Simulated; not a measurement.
# TiRh: trial inputs, part 2 of 2

The task: vary one input for TiRh at random, run each variation, and where one fails, undo its changes one group at a time.

DFT PBE, scalar-relativistic, plane waves, PAW for the reference; the trials change it, as their inputs show. The steps go on from the part before.

These settings were drawn at random to show what each does; none of the numbers is a converged property of the crystal.

The input of step 2, to which the differences refer:

```yaml
crystal:
  lattice:
    - [2.988, 0.0, 0.0]
    - [0.0, 2.988, 0.0]
    - [0.0, 0.0, 3.35]
  atoms:
    - { symbol: Ti, position: [0.5, 0.5, 0.5] }
    - { symbol: Rh, position: [0.0, 0.0, 0.0] }
basis:
  ecutwfc: 420
kpoints:
  mp_grid: { grid: [6, 6, 4] }
hamiltonian:
  xc: pbe
scf:
  occupations: { method: gaussian, width: 0.1 }
output:
  forces: true
  stress: true
  eigenvalues: true
```

## (6) Trial 4

input.yaml: that of step 2 with these lines changed.

```diff
@@ -11,7 +11,9 @@
 kpoints:
-  mp_grid: { grid: [6, 6, 4] }
+  mp_grid: { grid: [1, 1, 2] }
 hamiltonian:
-  xc: pbe
+  xc: pw92
 scf:
-  occupations: { method: gaussian, width: 0.1 }
+  occupations: { method: methfessel_paxton, width: "0.01 Ry" }
+  eigensolver: { mixed_precision: false }
+  max_iter: 73
 output:
```

The run is started by

```sh
$ dft run input.yaml --threads 1 --pin off --max-ram 1331MiB --backend cpu --events-out ev --progress --plain --runs-dir out
```

The program printed, shortened:

```text
Warning: RAYON_NUM_THREADS=1 ignored (pool sized by the plan → 1); use --threads N
[...]
Pseudopotentials: kind: paw
Pseudopotential: Ti, paw, valence charge 12, recommended cutoff 420 eV (normal), Ti.paw
Pseudopotential: Rh, paw, valence charge 17, recommended cutoff 420 eV (normal), Rh.paw
Functional definition: SPW92
[...]
Crystal: 2 atoms, lattice volume = 29.909 Å³
Basis set: ecut = 420 eV, 575 PW (Γ)
Bands: 19, of which v1, the nominal top of the filled ones, is band 15 counted from 1 (14 counted from 0)
Symmetry: 16 space group operations
Space group: P4/mmm (ITA 123), of the structure as read, at distance tolerance 3.1e-5 Å
k-points: 2
[...]
SCF iter   1: F=—  HF=-8733.601386 eV  |F-HF|=—  |Δ(HF+E_count)|=         —  Δρ=1.10e-1  dr2=1.59e0  ethr=1.77e-3  ⟨swp⟩=4.0  Hψ=143  notcnv=0
[...]
Free energy (F): -8733.121485 eV
[...]
E sigma→0 (E₀):  -8733.119202 eV
Entropy (-TS):   -0.009131 eV (-4.566 meV/atom)
Fermi energy:    17.545768 eV
Step filling:    the computed levels leave a gap of 0.1572 eV = 1.2 smearing widths at the electron count; against every level under it full and every level over it empty, smearing changes F+E_penalty+E_count by +5.046 meV and its σ→0 estimate by +7.328 meV
[...]
--- Forces (eV/Å), atoms counted from 1 ---
  atom   1  Ti    -0.00000000    -0.00000000     0.00000000
  atom   2  Rh    -0.00000000     0.00000000     0.00000000
[...]
--- Stress (GPa, compression-positive) ---
       -3.704219       0.000000       0.000000
        0.000000      -3.704219       0.000000
        0.000000       0.000000     -32.190697
  P = ⅓ Tr σ = -13.1997 GPa (-131.997 kbar)
--- Band table (eV) ---
  k-point 0: bands = ["-59.9250", "-38.9212", "-28.3103", "-27.6759", "-27.6759", "-15.7837", "-15.1237", "-15.1237", "10.7251", "12.8446", "13.5414", "15.9224", "15.9224", "16.9513", "18.7913", "19.0861", "20.5991", "20.5991", "20.7936"]
[...]
```

Wall time 1.7 s (1 thread of an x86-64 CPU, shared host); peak memory 0.28 GiB.


## (7) Trial 5

The input, input.yaml:

```yaml
crystal:
  lattice:
    - [2.988, 0.0, 0.0]
    - [0.0, 2.988, 0.0]
    - [0.0, 0.0, 3.35]
  atoms:
    - { symbol: Ti, position: [0.742, 0.722, 0.998] }
    - { symbol: Rh, position: [0.242, 0.222, 0.498] }
basis:
  ecutwfc: 420
kpoints:
  mp_grid: { grid: [4, 4, 4] }
hamiltonian:
  xc: pbe
  hubbard: { sites: [{ site: 4, l: d, u_eff: 3.0 }] }
  pseudopotentials: { kind: gth }
scf:
  occupations: { method: gaussian, width: 0.1 }
  max_iter: 63
output:
  forces: true
  stress: true
  eigenvalues: true
```

The run is started by

```sh
$ dft run input.yaml --threads 1 --pin off --max-ram 1331MiB --backend cpu --events-out ev --progress --plain --runs-dir out
```

The program printed:

```text
Error: YAML parse error: error: line 16 column 29: unknown variant `gth`, expected one of nc, nc_fr, paw, paw_fr, all_electron
  --> <input>:16:29
   |
14 |   xc: pbe
15 |   hubbard: { sites: [{ site: 4, l: d, u_eff: 3.0 }] }
16 |   pseudopotentials: { kind: gth }
   |                             ^ unknown variant `gth`, expected one of nc, nc_fr, paw, paw_fr, all_electron
17 | scf:
18 |   occupations: { method: gaussian, width: 0.1 }
   |
```

It took 0.05 s on 1 thread, shared host; peak memory 0.05 GiB.

The program refuses the input.

## (8) Trial 5, with the potentials set back

input.yaml: that of step 7 with these lines changed.

```diff
@@ -15,3 +15,2 @@
   hubbard: { sites: [{ site: 4, l: d, u_eff: 3.0 }] }
-  pseudopotentials: { kind: gth }
 scf:
```

The run is started by

```sh
$ dft run input.yaml --threads 1 --pin off --max-ram 1331MiB --backend cpu --events-out ev --progress --plain --runs-dir out
```

The program printed:

```text
Error: invalid value for `hamiltonian.hubbard.sites[].site`: index 4 out of range (n_sites = 2)
```

It took 0.38 s on 1 thread, shared host; peak memory 0.09 GiB.

The program refuses the input.

## (9) Trial 5, with the Hubbard term set back

input.yaml: that of step 8 with these lines changed.

```diff
@@ -14,3 +14,2 @@
   xc: pbe
-  hubbard: { sites: [{ site: 4, l: d, u_eff: 3.0 }] }
 scf:
```

The run is started by

```sh
$ dft run input.yaml --threads 1 --pin off --max-ram 1331MiB --backend cpu --events-out ev --progress --plain --runs-dir out
```

The program printed, shortened:

```text
[...]
SCF converged after 6 iterations
Free energy (F): -8904.020484 eV
[...]
E sigma→0 (E₀):  -8904.012298 eV
Entropy (-TS):   -0.016372 eV (-8.186 meV/atom)
Fermi energy:    18.545796 eV
[...]
--- Forces (eV/Å), atoms counted from 1 ---
  atom   1  Ti     0.00000000     0.00000000     0.00000000
  atom   2  Rh     0.00000000    -0.00000000     0.00000000
[...]
--- Stress (GPa, compression-positive) ---
       -0.516848       0.000000       0.000000
        0.000000      -0.516848       0.000000
        0.000000       0.000000       2.200263
  P = ⅓ Tr σ = 0.3889 GPa (3.889 kbar)
--- Band table (eV; the first three rows and the last of 18) ---
  k-point 0: bands = ["-60.3863", "-38.9008", "-28.2925", "-28.2170", "-28.2170", "-15.0754", "-15.0176", "-15.0176", "11.0542", "13.2773", "13.4228", "16.0327", "16.0327", "16.7146", "18.8199", "19.7316", "21.0249", "21.1371", "21.1371"]
[...]
```

Run time: 2 s. Hardware: 1 thread of an x86-64 CPU, shared host; peak memory 0.3 GiB.

The run converges in 6 SCF iterations on 18 irreducible k-points: energy 17.2 meV per atom above the reference, pressure 0.39 GPa, no gap on the mesh.

## (10) Trial 6

input.yaml: that of step 2 with these lines changed.

```diff
@@ -15,3 +15,6 @@
 scf:
-  occupations: { method: gaussian, width: 0.1 }
+  occupations: { method: fermi_dirac, width: 0.018 }
+  mixing: { preconditioner: none }
+  initial_density: { chi_scale: 0, normalization: atom }
+  max_iter: 94
 output:
```

The run is started by

```sh
$ dft run input.yaml --threads 1 --pin off --max-ram 1331MiB --backend cpu --events-out ev --progress --plain --runs-dir out
```

The program printed, shortened:

```text
Warning: RAYON_NUM_THREADS=1 ignored (pool sized by the plan → 1); use --threads N
[...]
Pseudopotentials: kind: paw
Pseudopotential: Ti, paw, valence charge 12, recommended cutoff 420 eV (normal), Ti.paw
Pseudopotential: Rh, paw, valence charge 17, recommended cutoff 420 eV (normal), Rh.paw
Functional definition: PBE
[...]
Crystal: 2 atoms, lattice volume = 29.909 Å³
Basis set: ecut = 420 eV, 575 PW (Γ), exchange–correlation on 40×40×48 points (8 copies of the dense FFT grid, shifted against one another)
Bands: 19, of which v1, the nominal top of the filled ones, is band 15 counted from 1 (14 counted from 0)
Symmetry: 16 space group operations
Space group: P4/mmm (ITA 123), of the structure as read, at distance tolerance 3.1e-5 Å
k-points: 30 of 144
[...]
SCF iter   1: F=—  HF=-8905.105220 eV  |F-HF|=—  |Δ(HF+E_count)|=         —  Δρ=1.31e-1  dr2=5.93e0  ethr=3.10e-3  ⟨swp⟩=4.3  Hψ=2245  notcnv=0
[...]
SCF iter  11: F=-8904.048208 eV  HF=-8904.048208 eV  |F-HF|=3.75e-9  |Δ(HF+E_count)|=   2.21e-8  Δρ=4.43e-6  dr2=4.54e-9  ethr=3.45e-10  ⟨swp⟩=4.0  Hψ=1656  notcnv=0
[...]
SCF converged after 11 iterations
Free energy (F): -8904.048208 eV
[...]
E sigma→0 (E₀):  -8904.046508 eV
Entropy (-TS):   -0.003399 eV (-1.699 meV/atom)
Fermi energy:    18.496948 eV
[...]
--- Forces (eV/Å), atoms counted from 1 ---
  atom   1  Ti     0.00000000     0.00000000     0.00000000
  atom   2  Rh    -0.00000000     0.00000000     0.00000000
[...]
--- Stress (GPa, compression-positive) ---
       -0.460365       0.000000       0.000000
        0.000000      -0.460365       0.000000
        0.000000       0.000000       2.155770
  P = ⅓ Tr σ = 0.4117 GPa (4.117 kbar)
--- Band table (eV; the first three rows and the last of 30) ---
  k-point 0: bands = ["-60.4088", "-38.9914", "-28.2976", "-28.2436", "-28.2436", "-15.1973", "-15.0840", "-15.0840", "11.0519", "13.2699", "13.4092", "16.0166", "16.0166", "16.6922", "18.7862", "19.6682", "20.9803", "21.0645", "21.0645"]
[...]
```

Run time: 3.2 s. Hardware: 1 thread of an x86-64 CPU, shared host; peak memory 0.29 GiB.

The run converges in 11 SCF iterations on 30 irreducible k-points: energy 0.11 meV per atom above the reference, pressure 0.41 GPa, no gap on the mesh.

## (11) Results

The summary covers parts 1 to 2.

```
trial                                                                                                                              keys drawn  first outcome                          set back  last run, energy against the reference (per atom)  its CPU time
    1                                                                                   the occupations, the outputs asked, the spin settings      converged                              none                                                n/a         8.9 s
    2  the Hubbard term, the dispersion correction, the wavefunction cutoff, the k-points, the mixing, the solver, the grid and accuracy keys      converged                              none                                                n/a         4.2 s
    3                                                                              the wavefunction cutoff, the spin settings, the functional      converged                              none                                                n/a         8.6 s
    4                                                                               the k-points, the occupations, the solver, the functional      converged                              none                                                n/a         1.3 s
    5                                                                           the Hubbard term, the structure, the k-points, the potentials        refused  the potentials, the Hubbard term                                           17.2 meV         1.8 s
    6                                                                                                             the mixing, the occupations      converged                              none                                           0.11 meV         2.7 s
```

Of the 6 drawn inputs in this table 5 converged at once. Energies (at zero smearing) are compared only where functional, U, dispersion, potentials, charge, fields and number of atoms are the reference's. These settings were drawn at random to show what each does; none of the numbers is a converged property of the crystal.
